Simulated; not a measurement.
# Br− with CH₃NO: structure and interaction energy, part 2 of 3

Gaussian basis.

### Step 7. B97M-V/def2-TZVPPD

The inputs:

ab/in.yaml

```yaml
crystal:
  periodic: [false, false, false]
  atoms:
    - {symbol: Br, position_ang: [-0.388141, 0.138314, -3.146919]}
    - {symbol: N, position_ang: [-0.459957, 0.196893, 0.145914]}
    - {symbol: C, position_ang: [0.556498, -0.227886, 0.892458]}
    - {symbol: O, position_ang: [0.604005, -0.240970, 2.114944]}
    - {symbol: H, position_ang: [-1.283516, 0.545185, 0.607824]}
    - {symbol: H, position_ang: [-0.428793, 0.175444, -0.888219]}
    - {symbol: H, position_ang: [1.399904, -0.586980, 0.273996]}
basis:
  gaussian: {orbitals: "def2-TZVPPD.json"}
total_charge: -1
hamiltonian: {xc: {name: B97M-V}}
```

a/in.yaml

```yaml
crystal:
  periodic: [false, false, false]
  atoms:
    - {symbol: Br, position_ang: [-0.388141, 0.138314, -3.146919]}
basis:
  gaussian:
    orbitals: "def2-TZVPPD.json"
    ghost_atoms:
      - {symbol: N, position_ang: [-0.459957, 0.196893, 0.145914]}
      - {symbol: C, position_ang: [0.556498, -0.227886, 0.892458]}
      - {symbol: O, position_ang: [0.604005, -0.240970, 2.114944]}
      - {symbol: H, position_ang: [-1.283516, 0.545185, 0.607824]}
      - {symbol: H, position_ang: [-0.428793, 0.175444, -0.888219]}
      - {symbol: H, position_ang: [1.399904, -0.586980, 0.273996]}
total_charge: -1
hamiltonian: {xc: {name: B97M-V}}
```

b/in.yaml

```yaml
crystal:
  periodic: [false, false, false]
  atoms:
    - {symbol: N, position_ang: [-0.459957, 0.196893, 0.145914]}
    - {symbol: C, position_ang: [0.556498, -0.227886, 0.892458]}
    - {symbol: O, position_ang: [0.604005, -0.240970, 2.114944]}
    - {symbol: H, position_ang: [-1.283516, 0.545185, 0.607824]}
    - {symbol: H, position_ang: [-0.428793, 0.175444, -0.888219]}
    - {symbol: H, position_ang: [1.399904, -0.586980, 0.273996]}
basis:
  gaussian:
    orbitals: "def2-TZVPPD.json"
    ghost_atoms:
      - {symbol: Br, position_ang: [-0.388141, 0.138314, -3.146919]}
hamiltonian: {xc: {name: B97M-V}}
```

One command serves all of them, each in its own folder.

On the command line:

```bash
> dft run in.yaml --threads 4 --pin off --events-out ev --progress --plain --max-ram 9574MiB
```

Output in ab, cut to the lines that bear on the results:

```text
Functional definition: B97M-V
  name "B97M-V"
  cite "Mardirossian & Head-Gordon, J. Chem. Phys. 142, 074111 (2015) doi:10.1063/1.4907719"
  cite "Becke, J. Chem. Phys. 107, 8554 (1997) doi:10.1063/1.475007"
  cite "Vydrov & Van Voorhis, J. Chem. Phys. 133, 244103 (2010) doi:10.1063/1.3521275"
  # Of w^i u^j: cxij and so on, Table III.
[...]
  gx(w, u) = cx00 + cx01*u + cx02*u^2 + (cx10 + cx11*u)*w
[...]
  gos(w, u) = cos00 + cos01*u + cos03*u^3 + cos10*w + cos32*w^3*u^2
[...]
      + integral(e_c_pw_mod_opposite_spin*gos(b97_w_opposite, b97_u_opposite)) + vv10(b, c)
1134 factors; their error is unknown
[...]
mean field -74661.02625750 eV, -2743.7421079019 hartree, gradient 4.4e-5 eV, S^2 0.000000; 0 other end points of the search recorded, 0 dependent functions left out
reference -74661.02634564 eV, -2743.7421111411 hartree; 30, 30 occupied and 192, 192 virtual orbitals, 1134 factors
Total energy: -74661.02634564 eV, -2743.7421111411 hartree
```

Output in a, cut to the lines that bear on the results:

```text
[... 5 set-up lines as earlier in the session ...]
  # Of w^i u^j: cxij and so on, Table III.
[...]
  gx(w, u) = cx00 + cx01*u + cx02*u^2 + (cx10 + cx11*u)*w
[...]
  gos(w, u) = cos00 + cos01*u + cos03*u^3 + cos10*w + cos32*w^3*u^2
[...]
      + integral(e_c_pw_mod_opposite_spin*gos(b97_w_opposite, b97_u_opposite)) + vv10(b, c)
1091 factors; their error is unknown
[...]
mean field -70035.96855354 eV, -2573.7743722580 hartree, gradient 3.4e-5 eV, S^2 0.000000; 0 other end points of the search recorded, 0 dependent functions left out
reference -70035.96863868 eV, -2573.7743753869 hartree; 18, 18 occupied and 204, 204 virtual orbitals, 1091 factors
Total energy: -70035.96863868 eV, -2573.7743753869 hartree
```

Log of b, cut to the lines that bear on the results:

```text
[... 5 set-up lines as earlier in the session ...]
  # Of w^i u^j: cxij and so on, Table III.
[...]
  gx(w, u) = cx00 + cx01*u + cx02*u^2 + (cx10 + cx11*u)*w
[...]
  gos(w, u) = cos00 + cos01*u + cos03*u^3 + cos10*w + cos32*w^3*u^2
[...]
      + integral(e_c_pw_mod_opposite_spin*gos(b97_w_opposite, b97_u_opposite)) + vv10(b, c)
1128 factors; their error is unknown
[...]
mean field -4624.18696720 eV, -169.9357366580 hartree, gradient 2.3e-5 eV, S^2 0.000000; 0 other end points of the search recorded, 0 dependent functions left out
reference -4624.18704394 eV, -169.9357394781 hartree; 12, 12 occupied and 210, 210 virtual orbitals, 1128 factors
Total energy: -4624.18704394 eV, -169.9357394781 hartree
```

They took 7.5 s (ab), 5 s (a), 4.8 s (b) on 4 threads of Arm Neoverse V1, shared host.

E(ab) − E(a) − E(b) = -20.08 kcal/mol.

### Step 8. CCSD(T)/def2-TZVPPD

Each input of step 7 (ab, a, b) changes in the same lines:

```diff
-hamiltonian: {xc: {name: B97M-V}}
+correlation: {method: ccsd_t}
```

The same command starts each run, in its folder.

On the command line:

```bash
> dft run in.yaml --threads 4 --pin off --events-out ev --progress --plain --max-ram 9574MiB
```

ab printed, cut to the lines that bear on the results:

```text
Functional definition: HF
  name "HF"
  cite "Fock, Z. Phys. 61, 126 (1930) doi:10.1007/BF01340294"
[... 1 set-up line as earlier in the session ...]
[...]
1340 factors; integrals over basis functions are off by at most 1.1e-3 eV
[...]
mean field -74600.61310165 eV, -2741.5219653739 hartree, gradient 2.4e-6 eV, S^2 0.000000; 0 other end points of the search recorded, 0 dependent functions left out
12 core orbitals not correlated: weight in the atoms' cores, before any rotation towards them, 1.000 or more for the frozen orbitals, at most 0.000 for the correlated occupied ones
reference -74600.61310165 eV, -2741.5219653739 hartree; 18, 18 occupied and 192, 192 virtual orbitals, 1340 factors
second order -24.43688269 eV of doubles, -0.00000000 eV of singles
cycle   1  -24.14460278 eV  change    2.9e-1 eV  update   1.1e-1
[...]
cycle   9  -24.81898887 eV  change   -3.3e-5 eV  update   3.6e-5
perturbative correction -1.00154924 eV, -0.0368062556 hartree
Total energy: -74626.43363976 eV, -2742.4708526477 hartree
```

a printed, cut to the lines that bear on the results:

```text
[... 4 set-up lines as earlier in the session ...]
[...]
1348 factors; integrals over basis functions are off by at most 1.1e-3 eV
[...]
mean field -70000.94139575 eV, -2572.4871479516 hartree, gradient 7.8e-6 eV, S^2 0.000000; 0 other end points of the search recorded, 0 dependent functions left out
9 core orbitals not correlated: weight in the atoms' cores, before any rotation towards them, 1.000 or more for the frozen orbitals, at most 0.000 for the correlated occupied ones
reference -70000.94139575 eV, -2572.4871479516 hartree; 9, 9 occupied and 204, 204 virtual orbitals, 1348 factors
second order -7.79399028 eV of doubles, -0.00000000 eV of singles
cycle   1  -7.77992065 eV  change    1.4e-2 eV  update   4.2e-2
[...]
cycle   9  -7.93917481 eV  change   -3.4e-6 eV  update   8.8e-6
perturbative correction -0.25974742 eV, -0.0095455415 hartree
Total energy: -70009.14031798 eV, -2572.7884527862 hartree
```

Output in b, cut to the lines that bear on the results:

```text
[... 4 set-up lines as earlier in the session ...]
[...]
1300 factors; integrals over basis functions are off by at most 1.1e-3 eV
[...]
mean field -4598.93375924 eV, -169.0076983830 hartree, gradient 1.9e-6 eV, S^2 0.000000; 0 other end points of the search recorded, 0 dependent functions left out
3 core orbitals not correlated: weight in the atoms' cores, before any rotation towards them, 1.000 or more for the frozen orbitals, at most 0.000 for the correlated occupied ones
reference -4598.93375924 eV, -169.0076983830 hartree; 9, 9 occupied and 210, 210 virtual orbitals, 1300 factors
second order -16.50905570 eV of doubles, -0.00000000 eV of singles
cycle   1  -16.26085553 eV  change    2.5e-1 eV  update   1.0e-1
[...]
cycle  12  -16.78117141 eV  change    5.4e-7 eV  update   3.1e-6
perturbative correction -0.72068606 eV, -0.0264847243 hartree
Total energy: -4616.43561671 eV, -169.6508797817 hartree
```

Wall times: 2.2 min (ab), 31 s (a), 37 s (b) on 4 threads of Arm Neoverse V1, shared host; peak memory 3.7 GiB.

E(ab) − E(a) − E(b) = -19.78 kcal/mol.

### Step 9. MP2/def2-QZVPPD

ab/in.yaml: that of step 8 with these lines changed.

```diff
@@ -11,4 +11,4 @@
 basis:
-  gaussian: {orbitals: "def2-TZVPPD.json"}
+  gaussian: {orbitals: "def2-QZVPPD.json"}
 total_charge: -1
-correlation: {method: ccsd_t}
+correlation: {method: mp2}
```

a/in.yaml: that of step 8 with these lines changed.

```diff
@@ -6,3 +6,3 @@
   gaussian:
-    orbitals: "def2-TZVPPD.json"
+    orbitals: "def2-QZVPPD.json"
     ghost_atoms:
@@ -15,2 +15,2 @@
 total_charge: -1
-correlation: {method: ccsd_t}
+correlation: {method: mp2}
```

b/in.yaml: that of step 8 with these lines changed.

```diff
@@ -11,5 +11,5 @@
   gaussian:
-    orbitals: "def2-TZVPPD.json"
+    orbitals: "def2-QZVPPD.json"
     ghost_atoms:
       - {symbol: Br, position_ang: [-0.388141, 0.138314, -3.146919]}
-correlation: {method: ccsd_t}
+correlation: {method: mp2}
```

The same command starts each run, in its folder.

On the command line:

```bash
> dft run in.yaml --threads 4 --pin off --events-out ev --progress --plain --max-ram 9574MiB
```

Output in ab, cut to the lines that bear on the results:

```text
[... 4 set-up lines as earlier in the session ...]
[...]
2339 factors; integrals over basis functions are off by at most 1.0e-3 eV
[...]
mean field -74602.12589038 eV, -2741.5775593345 hartree, gradient 8.9e-6 eV, S^2 0.000000; 0 other end points of the search recorded, 0 dependent functions left out
12 core orbitals not correlated: weight in the atoms' cores, before any rotation towards them, 1.000 or more for the frozen orbitals, at most 0.000 for the correlated occupied ones
reference -74602.12589038 eV, -2741.5775593345 hartree; 18, 18 occupied and 359, 359 virtual orbitals, 2339 factors
second order -34.26022460 eV of doubles, -0.00000000 eV of singles
Total energy: -74636.38611498 eV, -2742.8365993660 hartree
```

Output in a, cut to the lines that bear on the results:

```text
[... 4 set-up lines as earlier in the session ...]
[...]
2339 factors; integrals over basis functions are off by at most 1.0e-3 eV
[...]
mean field -70002.26007325 eV, -2572.5356084559 hartree, gradient 5.4e-6 eV, S^2 0.000000; 0 other end points of the search recorded, 0 dependent functions left out
9 core orbitals not correlated: weight in the atoms' cores, before any rotation towards them, 1.000 or more for the frozen orbitals, at most 0.000 for the correlated occupied ones
reference -70002.26007325 eV, -2572.5356084559 hartree; 9, 9 occupied and 371, 371 virtual orbitals, 2339 factors
second order -16.45288279 eV of doubles, -0.00000000 eV of singles
Total energy: -70018.71295604 eV, -2573.1402407462 hartree
```

Output in b, cut to the lines that bear on the results:

```text
[... 4 set-up lines as earlier in the session ...]
[...]
2334 factors; integrals over basis functions are off by at most 1.0e-3 eV
[...]
mean field -4599.12605983 eV, -169.0147652992 hartree, gradient 3.1e-6 eV, S^2 0.000000; 0 other end points of the search recorded, 0 dependent functions left out
3 core orbitals not correlated: weight in the atoms' cores, before any rotation towards them, 1.000 or more for the frozen orbitals, at most 0.000 for the correlated occupied ones
reference -4599.12605983 eV, -169.0147652992 hartree; 9, 9 occupied and 377, 377 virtual orbitals, 2334 factors
second order -17.64697314 eV of doubles, -0.00000000 eV of singles
Total energy: -4616.77303297 eV, -169.6632796007 hartree
```

Wall times: 14 s (ab), 10 s (a), 9 s (b) on 4 threads of Arm Neoverse V1, shared host; peak memory 1.8 GiB.

E(ab) − E(a) − E(b) = -20.76 kcal/mol.

### Step 10. Hartree-Fock/STO-3G

ab/in.yaml: that of step 9 with these lines changed.

```diff
@@ -11,4 +11,4 @@
 basis:
-  gaussian: {orbitals: "def2-QZVPPD.json"}
+  gaussian: {orbitals: STO-3G}
 total_charge: -1
-correlation: {method: mp2}
+hamiltonian: {xc: hf}
```

a/in.yaml: that of step 9 with these lines changed.

```diff
@@ -6,3 +6,3 @@
   gaussian:
-    orbitals: "def2-QZVPPD.json"
+    orbitals: STO-3G
     ghost_atoms:
@@ -15,2 +15,2 @@
 total_charge: -1
-correlation: {method: mp2}
+hamiltonian: {xc: hf}
```

b/in.yaml: that of step 9 with these lines changed.

```diff
@@ -11,5 +11,5 @@
   gaussian:
-    orbitals: "def2-QZVPPD.json"
+    orbitals: STO-3G
     ghost_atoms:
       - {symbol: Br, position_ang: [-0.388141, 0.138314, -3.146919]}
-correlation: {method: mp2}
+hamiltonian: {xc: hf}
```

The same command starts each run, in its folder.

On the command line:

```bash
> dft run in.yaml --threads 4 --pin off --events-out ev --progress --plain --max-ram 9574MiB
```

ab printed, cut to the lines that bear on the results:

```text
[... 4 set-up lines as earlier in the session ...]
[...]
428 factors; integrals over basis functions are off by at most 4.4e-5 eV
[...]
mean field -73777.02472636 eV, -2711.2556508304 hartree, gradient 7.8e-5 eV, S^2 0.000000; 0 other end points of the search recorded, 0 dependent functions left out
reference -73777.02472636 eV, -2711.2556508304 hartree; 30, 30 occupied and 6, 6 virtual orbitals, 428 factors
Total energy: -73777.02472636 eV, -2711.2556508304 hartree
```

Output in a, cut to the lines that bear on the results:

```text
[... 4 set-up lines as earlier in the session ...]
[...]
353 factors; integrals over basis functions are off by at most 2.6e-3 eV
[...]
mean field -69240.60447650 eV, -2544.5452815439 hartree, gradient 4.7e-5 eV, S^2 0.000000; 0 other end points of the search recorded, 0 dependent functions left out
reference -69240.60447650 eV, -2544.5452815439 hartree; 18, 18 occupied and 18, 18 virtual orbitals, 353 factors
Total energy: -69240.60447650 eV, -2544.5452815439 hartree
```

Log of b, cut to the lines that bear on the results:

```text
[... 4 set-up lines as earlier in the session ...]
[...]
344 factors; integrals over basis functions are off by at most 2.5e-3 eV
[...]
mean field -4535.64190674 eV, -166.6817657041 hartree, gradient 1.4e-5 eV, S^2 0.000000; 0 other end points of the search recorded, 0 dependent functions left out
reference -4535.64190674 eV, -166.6817657041 hartree; 12, 12 occupied and 24, 24 virtual orbitals, 344 factors
Total energy: -4535.64190674 eV, -166.6817657041 hartree
```

They took 0.1 s (ab), 0.1 s (a), 0.1 s (b) on 4 threads of Arm Neoverse V1, shared host.

Interaction energy, ab − a − b: -17.95 kcal/mol.

### Step 11. SPW92/def2-SVP

ab/in.yaml: that of step 10 with these lines changed.

```diff
@@ -11,4 +11,4 @@
 basis:
-  gaussian: {orbitals: STO-3G}
+  gaussian: {orbitals: def2-SVP}
 total_charge: -1
-hamiltonian: {xc: hf}
+hamiltonian: {xc: lda}
```

a/in.yaml: that of step 10 with these lines changed.

```diff
@@ -6,3 +6,3 @@
   gaussian:
-    orbitals: STO-3G
+    orbitals: def2-SVP
     ghost_atoms:
@@ -15,2 +15,2 @@
 total_charge: -1
-hamiltonian: {xc: hf}
+hamiltonian: {xc: lda}
```

b/in.yaml: that of step 10 with these lines changed.

```diff
@@ -11,5 +11,5 @@
   gaussian:
-    orbitals: STO-3G
+    orbitals: def2-SVP
     ghost_atoms:
       - {symbol: Br, position_ang: [-0.388141, 0.138314, -3.146919]}
-hamiltonian: {xc: hf}
+hamiltonian: {xc: lda}
```

One command serves all of them, each in its own folder.

On the command line:

```bash
> dft run in.yaml --threads 4 --pin off --events-out ev --progress --plain --max-ram 9574MiB
```

ab printed, cut to the lines that bear on the results:

```text
Functional definition: SPW92
  name "SPW92"
  cite "Dirac, Proc. Camb. Phil. Soc. 26, 376 (1930) doi:10.1017/S0305004100016108"
  cite "Slater, Phys. Rev. 81, 385 (1951) doi:10.1103/PhysRev.81.385"
  cite "Perdew & Wang, Phys. Rev. B 45, 13244 (1992) doi:10.1103/PhysRevB.45.13244"
[...]
992 factors; their error is unknown
[...]
mean field -74526.31793209 eV, -2738.7916682518 hartree, gradient 3.6e-5 eV, S^2 0.000000; 0 other end points of the search recorded, 0 dependent functions left out
reference -74526.31795780 eV, -2738.7916691964 hartree; 30, 30 occupied and 59, 59 virtual orbitals, 992 factors
Total energy: -74526.31795780 eV, -2738.7916691964 hartree
```

a printed, cut to the lines that bear on the results:

```text
[... 5 set-up lines as earlier in the session ...]
[...]
781 factors; their error is unknown
[...]
mean field -69942.25682854 eV, -2570.3305298844 hartree, gradient 4.4e-5 eV, S^2 0.000000; 0 other end points of the search recorded, 0 dependent functions left out
reference -69942.25685489 eV, -2570.3305308529 hartree; 18, 18 occupied and 71, 71 virtual orbitals, 781 factors
Total energy: -69942.25685489 eV, -2570.3305308529 hartree
```

Output in b, cut to the lines that bear on the results:

```text
[... 5 set-up lines as earlier in the session ...]
[...]
941 factors; their error is unknown
[...]
mean field -4582.89796295 eV, -168.4183937385 hartree, gradient 1.8e-5 eV, S^2 0.000000; 0 other end points of the search recorded, 0 dependent functions left out
reference -4582.89798574 eV, -168.4183945762 hartree; 12, 12 occupied and 77, 77 virtual orbitals, 941 factors
Total energy: -4582.89798574 eV, -168.4183945762 hartree
```

Times: 0.4 s (ab), 0.3 s (a), 0.3 s (b) on 4 threads of Arm Neoverse V1, shared host.

E(ab) − E(a) − E(b) = -26.82 kcal/mol.

(Part 2 of 3 ends here.)
